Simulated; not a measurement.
# K: candidate structures

Which of 3 starting structures gives the lowest energy for K? Each is relaxed alike.

Computed with an electronic-structure code (DFT PBE, scalar-relativistic, plane waves, PAW, unless a step's input says otherwise).

## (1) The starting structure

The structure is hexagonal, space group P6_3/mmc (No. 194). Conventional cell: a = 4.768 Å, b = 4.768 Å, c = 15.699 Å, α = 90.00°, β = 90.00°, γ = 120.00°.

Structure file:

```cif
data_structure
_symmetry_space_group_name_H-M 'P 1'
_symmetry_Int_Tables_number 1
_cell_length_a 4.7684
_cell_length_b 4.7684
_cell_length_c 15.6992
_cell_angle_alpha 90.000
_cell_angle_beta 90.000
_cell_angle_gamma 120.000
_cell_volume 309.14
loop_
_atom_site_label
_atom_site_type_symbol
_atom_site_fract_x
_atom_site_fract_y
_atom_site_fract_z
_atom_site_occupancy
K1 K 0.00000 0.00000 0.00000 1
K2 K 0.33333 0.66667 0.75000 1
K3 K 0.00000 0.00000 0.50000 1
K4 K 0.66667 0.33333 0.25000 1
```

This is candidate A: structure listed in a database for this formula (P6_3/mmc, No. 194).

## (2) Quick check of gap, pressure and forces (candidate A)

input.yaml reads:

```yaml
crystal:
  lattice:
    - [4.7684341314, 0.0, 0.0]
    - [-2.3842170657, 4.1295850941, 0.0]
    - [0.0, 0.0, 15.69920123]
  atoms:
    - { symbol: K, position: [0.0, 0.0, 0.0] }
    - { symbol: K, position: [0.33333333, 0.66666667, 0.75] }
    - { symbol: K, position: [0.0, 0.0, 0.5] }
    - { symbol: K, position: [0.66666667, 0.33333333, 0.25] }
basis:
  ecutwfc: 420
kpoints:
  mp_grid: { grid: [6, 6, 2] }
hamiltonian:
  xc: pbe
scf:
  occupations: { method: gaussian, width: 0.1 }
  lower_state_search: "off"
output:
  forces: true
  stress: true
  eigenvalues: true
```

Standard output (excerpt; [...] marks lines left out):

```text
[...]
SCF converged after 6 iterations
Free energy (F): -6151.138374 eV
[...]
E sigma→0 (E₀):  -6151.134282 eV
Entropy (-TS):   -0.008183 eV (-2.046 meV/atom)
Fermi energy:    1.548461 eV
[...]
--- Forces (eV/Å), atoms counted from 1 ---
  atom   1  K      0.00000000     0.00000000    -0.00000000
  atom   2  K      0.00000000    -0.00000000     0.00000000
  atom   3  K      0.00000000     0.00000000     0.00000000
  atom   4  K      0.00000000     0.00000000    -0.00000000
[...]
--- Stress (GPa, compression-positive) ---
       -0.052453      -0.000000      -0.000000
       -0.000000      -0.052453      -0.000000
       -0.000000      -0.000000      -0.324662
  P = ⅓ Tr σ = -0.1432 GPa (-1.432 kbar)
--- Band table (eV; the first three rows and the last of 14) ---
  k-point 0: bands = ["-30.5907", "-30.5894", "-30.5891", "-30.5878", "-14.0996", "-14.0731", "-14.0723", "-14.0522", "-14.0522", "-14.0486", "-14.0486", "-14.0484", "-14.0484", "-14.0454", "-14.0448", "-14.0448", "-0.5239", "0.1557", "0.1562", "1.8591", "2.0726", "4.2304"]
[...]
```

Wall time 2.3 s (1 thread of an x86-64 CPU, shared host); peak memory 0.46 GiB.

From the probe: pressure -0.1 GPa, largest force 0.00 eV/Å, gap on this mesh none (metal). The gap decides the next run's mesh: 12×12×4 points.

## (3) The relaxation (candidate A)

Edit input.yaml of step 2 so:

```diff
@@ -13,3 +13,3 @@
 kpoints:
-  mp_grid: { grid: [6, 6, 2] }
+  mp_grid: { grid: [12, 12, 4] }
 hamiltonian:
@@ -18,3 +18,2 @@
   occupations: { method: gaussian, width: 0.1 }
-  lower_state_search: "off"
 output:
@@ -23 +22,6 @@
   eigenvalues: true
+relax:
+  adjacent_minimum: "off"
+  f_tol: 0.01
+  max_steps: 80
+  cell: { stress_tol: 0.05 }
```

Standard output (excerpt; [...] marks lines left out):

```text
Warning: RAYON_NUM_THREADS=1 ignored (pool sized by the plan → 1); use --threads N
[...]
Pseudopotentials: kind: paw
Pseudopotential: K, paw, valence charge 9, recommended cutoff 420 eV (normal), K.paw
Functional definition: PBE
[...]
Crystal: 4 atoms, lattice volume = 309.143 Å³
Basis set: ecut = 420 eV, 5999 PW (Γ), exchange–correlation on 64×64×216 points (8 copies of the dense FFT grid, shifted against one another)
Bands: 22, of which v1, the nominal top of the filled ones, is band 18 counted from 1 (17 counted from 0)
Symmetry: 24 space group operations
Space group: P63/mmc (ITA 194), of the structure as read, at distance tolerance 6.8e-5 Å
k-points: 57 of 576
[...]
SCF iter   1: F=—  HF=-6151.140088 eV  |F-HF|=—  |Δ(HF+E_count)|=         —  Δρ=3.38e-4  dr2=3.85e-4  ethr=1.77e-3  ⟨swp⟩=6.4  Hψ=6420  notcnv=0
[...]
        0.017227       0.000000      -0.000000
       -0.000000       0.017227       0.000000
       -0.000000       0.000000       0.005525
  P = ⅓ Tr σ = 0.0133 GPa (0.133 kbar)
--- Band table (eV; the first three rows and the last of 57) ---
[... band rows left out ...]
[...]
--- Relaxed structure (3 steps of the walk, 3 accepted, 1 SCFs on fresh bases) ---
  F+E_penalty+E_count = -6151.14790407 eV   max|allowed force component| = 2.891e-18 eV/Å   (the final SCF, on the basis selected at the relaxed cell)
  cell:  # Å, volume = 294.6956 Å³
    - [4.7126054432970115, 0.0, 1.1318314903575537e-35]
    - [-2.3563027216485057, 4.081236031908038, -1.6249032920424271e-34]
    - [3.726349119198643e-35, -5.9621585907178285e-34, 15.322189307966186]
  atoms:
    - { symbol: K, position: [4.1463917079916635e-35, 7.408540795355146e-36, -1.597355970545906e-36] }
    - { symbol: K, position: [0.3333333333333333, 0.6666666666666666, 0.7499999999999999] }
    - { symbol: K, position: [6.099954101578346e-35, 1.9553689640199665e-35, 0.5] }
    - { symbol: K, position: [0.6666666666666666, 0.3333333333333333, 0.25] }
```

Run time: 36 s. Hardware: 1 thread of an x86-64 CPU, shared host; peak memory 0.66 GiB.

Step by step:

| step | energy from step 1 (eV/cell) | largest force component (eV/Å) | pressure (GPa) | volume (Å³) |
| --- | --- | --- | --- | --- |
| 1 | 0.0000 | 0.0000 | -0.14 | 309.14 |
| 2 | -0.0015 | 0.0000 | -0.13 | 307.52 |
| 3 | -0.0069 | 0.0000 | 0.01 | 294.70 |
| 4 | -0.0069 | 0.0000 | 0.01 | 294.70 |

Step 1 is the start. Step 4 repeats the geometry before it on a plane-wave basis chosen anew for that cell, so its energy need not be comparable with the rows above.

|  | before | after | change |
| --- | --- | --- | --- |
| a (Å) | 4.768 | 4.713 | -1.2 % |
| b (Å) | 4.768 | 4.713 | -1.2 % |
| c (Å) | 15.699 | 15.322 | -2.4 % |
| volume (Å³/atom) | 77.29 | 73.67 | -4.7 % |
| shortest distance (Å) | 4.768 | 4.699 | -1.5 % |
| space group (0.01 Å) | P6_3/mmc | P6_3/mmc | same |

Forces and stress were held to the start's 24 operations: a distortion of lower symmetry was not tested.

## (4) Candidate B: structure listed in a database for this formula (Pm-3n, No. 223)

The structure is cubic, space group Pm-3n (No. 223). Conventional cell: a = 8.490 Å, b = 8.490 Å, c = 8.490 Å, α = 90.00°, β = 90.00°, γ = 90.00°. K (site symmetry -4m2) has 2 K at 4.25 Å as nearest neighbours.

```cif
data_structure
_symmetry_space_group_name_H-M 'Pm-3n'
_symmetry_Int_Tables_number 223
_cell_length_a 8.4904
_cell_length_b 8.4904
_cell_length_c 8.4904
_cell_angle_alpha 90.000
_cell_angle_beta 90.000
_cell_angle_gamma 90.000
_cell_volume 612.04
loop_
_atom_site_label
_atom_site_type_symbol
_atom_site_symmetry_multiplicity
_atom_site_Wyckoff_symbol
_atom_site_fract_x
_atom_site_fract_y
_atom_site_fract_z
_atom_site_occupancy
K1 K 2 a 0.00000 0.00000 0.00000 1
K2 K 6 c 0.50000 0.25000 0.00000 1
```

## (5) Quick check of gap, pressure and forces (candidate B)

input.yaml reads:

```yaml
crystal:
  lattice:
    - [8.49038117, 0.0, 0.0]
    - [0.0, 8.49038117, 0.0]
    - [0.0, 0.0, 8.49038117]
  atoms:
    - { symbol: K, position: [0.0, 0.0, 0.0] }
    - { symbol: K, position: [0.5, 0.25, 0.0] }
    - { symbol: K, position: [0.5, 0.75, 0.0] }
    - { symbol: K, position: [0.0, 0.5, 0.25] }
    - { symbol: K, position: [0.25, 0.0, 0.5] }
    - { symbol: K, position: [0.75, 0.0, 0.5] }
    - { symbol: K, position: [0.5, 0.5, 0.5] }
    - { symbol: K, position: [0.0, 0.5, 0.75] }
basis:
  ecutwfc: 420
kpoints:
  mp_grid: { grid: [2, 2, 2] }
hamiltonian:
  xc: pbe
scf:
  occupations: { method: gaussian, width: 0.1 }
  lower_state_search: "off"
output:
  forces: true
  stress: true
  eigenvalues: true
```

Standard output (excerpt; [...] marks lines left out):

```text
Warning: RAYON_NUM_THREADS=1 ignored (pool sized by the plan → 1); use --threads N
[...]
Pseudopotentials: kind: paw
Pseudopotential: K, paw, valence charge 9, recommended cutoff 420 eV (normal), K.paw
Functional definition: PBE
[...]
Crystal: 8 atoms, lattice volume = 612.042 Å³
Basis set: ecut = 420 eV, 11981 PW (Γ), exchange–correlation on 120×120×120 points (8 copies of the dense FFT grid, shifted against one another)
Bands: 44, of which v1, the nominal top of the filled ones, is band 36 counted from 1 (35 counted from 0)
Symmetry: 48 space group operations
Space group: Pm-3n (ITA 223), of the structure as read, at distance tolerance 8.5e-5 Å
k-points: 4 of 8
[...]
SCF iter   1: F=—  HF=-12302.266993 eV  |F-HF|=—  |Δ(HF+E_count)|=         —  Δρ=3.29e-4  dr2=8.19e-4  ethr=1.77e-3  ⟨swp⟩=14.5  Hψ=953  notcnv=0  defer=1
[...]
SCF iter   6: F=-12302.270246 eV  HF=-12302.270246 eV  |F-HF|=1.03e-9  |Δ(HF+E_count)|=   1.21e-7  Δρ=1.14e-6  dr2=1.65e-8  ethr=1.39e-10  ⟨swp⟩=12.0  Hψ=744  notcnv=0
[...]
SCF converged after 6 iterations
Free energy (F): -12302.270246 eV
[...]
E sigma→0 (E₀):  -12302.260212 eV
Entropy (-TS):   -0.020067 eV (-2.508 meV/atom)
Fermi energy:    1.783377 eV
[...]
--- Forces (eV/Å), atoms counted from 1 ---
  atom   1  K     -0.00000000    -0.00000000    -0.00000000
  atom   2  K      0.00000000     0.00000000     0.00000000
  atom   3  K      0.00000000    -0.00000000     0.00000000
  atom   4  K      0.00000000    -0.00000000     0.00000000
  atom   5  K      0.00000000     0.00000000     0.00000000
  atom   6  K      0.00000000     0.00000000     0.00000000
  atom   7  K     -0.00000000     0.00000000     0.00000000
  atom   8  K      0.00000000     0.00000000     0.00000000
[...]
--- Stress (GPa, compression-positive) ---
       -0.096473       0.000000       0.000000
        0.000000      -0.096473       0.000000
       -0.000000       0.000000      -0.096473
  P = ⅓ Tr σ = -0.0965 GPa (-0.965 kbar)
--- Band table (eV) ---
[...]
```

It took 2.9 s on 1 thread of an x86-64 CPU, shared host; peak memory 0.62 GiB.

The probe gives pressure -0.1 GPa, largest force 0.00 eV/Å, gap on this mesh none (metal). By this gap the next run takes a mesh of 6×6×6.

## (6) Full relaxation (candidate B)

Edit input.yaml of step 5 so:

```diff
@@ -17,3 +17,3 @@
 kpoints:
-  mp_grid: { grid: [2, 2, 2] }
+  mp_grid: { grid: [6, 6, 6] }
 hamiltonian:
@@ -22,3 +22,2 @@
   occupations: { method: gaussian, width: 0.1 }
-  lower_state_search: "off"
 output:
@@ -27 +26,6 @@
   eigenvalues: true
+relax:
+  adjacent_minimum: "off"
+  f_tol: 0.01
+  max_steps: 80
+  cell: { stress_tol: 0.05 }
```

Standard output (excerpt; [...] marks lines left out):

```text
Warning: RAYON_NUM_THREADS=1 ignored (pool sized by the plan → 1); use --threads N
[...]
Pseudopotentials: kind: paw
Pseudopotential: K, paw, valence charge 9, recommended cutoff 420 eV (normal), K.paw
Functional definition: PBE
[...]
Crystal: 8 atoms, lattice volume = 612.042 Å³
Basis set: ecut = 420 eV, 11981 PW (Γ), exchange–correlation on 120×120×120 points (8 copies of the dense FFT grid, shifted against one another)
Bands: 44, of which v1, the nominal top of the filled ones, is band 36 counted from 1 (35 counted from 0)
Symmetry: 48 space group operations
Space group: Pm-3n (ITA 223), of the structure as read, at distance tolerance 8.5e-5 Å
k-points: 20 of 216
[...]
SCF iter   1: F=—  HF=-12302.183930 eV  |F-HF|=—  |Δ(HF+E_count)|=         —  Δρ=3.19e-4  dr2=5.88e-4  ethr=1.77e-3  ⟨swp⟩=12.2  Hψ=4328  notcnv=0
[...]
--- Band table (eV; the first three rows and the last of 20) ---
[...]
--- Relaxed structure (3 steps of the walk, 3 accepted, 1 SCFs on fresh bases) ---
  F+E_penalty+E_count = -12302.19098409 eV   max|allowed force component| = 9.910e-19 eV/Å   (the final SCF, on the basis selected at the relaxed cell)
  cell:  # Å, volume = 595.9113 Å³
    - [8.415124160549032, -1.0592614694129797e-33, -3.209883240645393e-35]
    - [-1.9580287767936897e-33, 8.415124160549032, -6.419766481290786e-35]
    - [-3.209883240645393e-35, -6.419766481290786e-35, 8.415124160549032]
  atoms:
    - { symbol: K, position: [7.08864649973084e-36, 1.6540175166038636e-36, -1.1223690291240497e-36] }
    - { symbol: K, position: [0.5, 0.25, -4.430404062331776e-36] }
    - { symbol: K, position: [0.5, 0.75, -6.497925958086609e-37] }
    - { symbol: K, position: [-1.7485328032669404e-35, 0.5, 0.25] }
    - { symbol: K, position: [0.25, 2.8590874215581057e-35, 0.5] }
    - { symbol: K, position: [0.75, 1.0632969749596257e-35, 0.5] }
    - { symbol: K, position: [0.5, 0.5, 0.5] }
    - { symbol: K, position: [-2.882716243223874e-35, 0.5, 0.75] }
```

It took 60 s on 1 thread of an x86-64 CPU, shared host; peak memory 0.87 GiB.

The steps of the relaxation:

```csv
step,E - E(step 1) (eV/cell),largest force component (eV/Å),pressure (GPa),volume (Å³)
1,0.0000,0.0000,-0.08,612.04
2,-0.0010,0.0000,-0.07,610.08
3,-0.0043,0.0000,0.00,595.91
4,-0.0042,0.0000,0.00,595.91
```

Step 1 is the start. Step 4 repeats the geometry before it on a plane-wave basis chosen anew for that cell, so its energy need not be comparable with the rows above.

|  | before | after | change |
| --- | --- | --- | --- |
| a (Å) | 8.490 | 8.415 | -0.9 % |
| b (Å) | 8.490 | 8.415 | -0.9 % |
| c (Å) | 8.490 | 8.415 | -0.9 % |
| volume (Å³/atom) | 76.51 | 74.49 | -2.6 % |
| shortest distance (Å) | 4.245 | 4.208 | -0.9 % |
| space group (0.01 Å) | Pm-3n | Pm-3n | same |

Forces and stress were held to the start's 48 operations: a distortion of lower symmetry was not tested.

## (7) Candidate C: indium (bct) type (I4/mmm, No. 139)

The structure is tetragonal, space group I4/mmm (No. 139). Conventional cell: a = 4.713 Å, b = 4.713 Å, c = 7.170 Å, α = 90.00°, β = 90.00°, γ = 90.00°.

```cif
data_structure
_symmetry_space_group_name_H-M 'I4/mmm'
_symmetry_Int_Tables_number 139
_cell_length_a 4.7129
_cell_length_b 4.7129
_cell_length_c 7.1700
_cell_angle_alpha 90.000
_cell_angle_beta 90.000
_cell_angle_gamma 90.000
_cell_volume 159.26
loop_
_atom_site_label
_atom_site_type_symbol
_atom_site_symmetry_multiplicity
_atom_site_Wyckoff_symbol
_atom_site_fract_x
_atom_site_fract_y
_atom_site_fract_z
_atom_site_occupancy
K1 K 2 a 0.00000 0.00000 0.00000 1
```

## (8) Probe: one point at the start (candidate C)

input.yaml reads:

```yaml
crystal:
  lattice:
    - [-2.3564515424, 2.3564515424, 3.5849972594]
    - [2.3564515424, -2.3564515424, 3.5849972594]
    - [2.3564515424, 2.3564515424, -3.5849972594]
  atoms:
    - { symbol: K, position: [0.0, 0.0, 0.0] }
basis:
  ecutwfc: 420
kpoints:
  mp_grid: { grid: [6, 6, 6] }
hamiltonian:
  xc: pbe
scf:
  occupations: { method: gaussian, width: 0.1 }
  lower_state_search: "off"
output:
  forces: true
  stress: true
  eigenvalues: true
```

Standard output (excerpt; [...] marks lines left out):

```text
[...]
SCF converged after 6 iterations
Free energy (F): -1537.773804 eV
[...]
E sigma→0 (E₀):  -1537.771683 eV
Entropy (-TS):   -0.004242 eV (-4.242 meV/atom)
Fermi energy:    1.395257 eV
[...]
--- Forces (eV/Å), atoms counted from 1 ---
  atom   1  K      0.00000000    -0.00000000    -0.00000000
[...]
--- Stress (GPa, compression-positive) ---
       -0.165407      -0.000000      -0.000000
       -0.000000      -0.165407       0.000000
       -0.000000       0.000000      -0.326167
  P = ⅓ Tr σ = -0.2190 GPa (-2.190 kbar)
--- Band table (eV; the first three rows and the last of 30) ---
  k-point 0: bands = ["-30.7269", "-14.1826", "-14.1824", "-14.1824", "-0.5962", "5.4265", "5.6680", "5.6680", "6.4736"]
[...]
```

Run time: 0.72 s. Hardware: 1 thread of an x86-64 CPU, shared host; peak memory 0.34 GiB.

Read-out: pressure -0.2 GPa, largest force 0.00 eV/Å, gap on this mesh none (metal). By this gap the next run takes a mesh of 16×16×16.

[end of part 1 of 2]
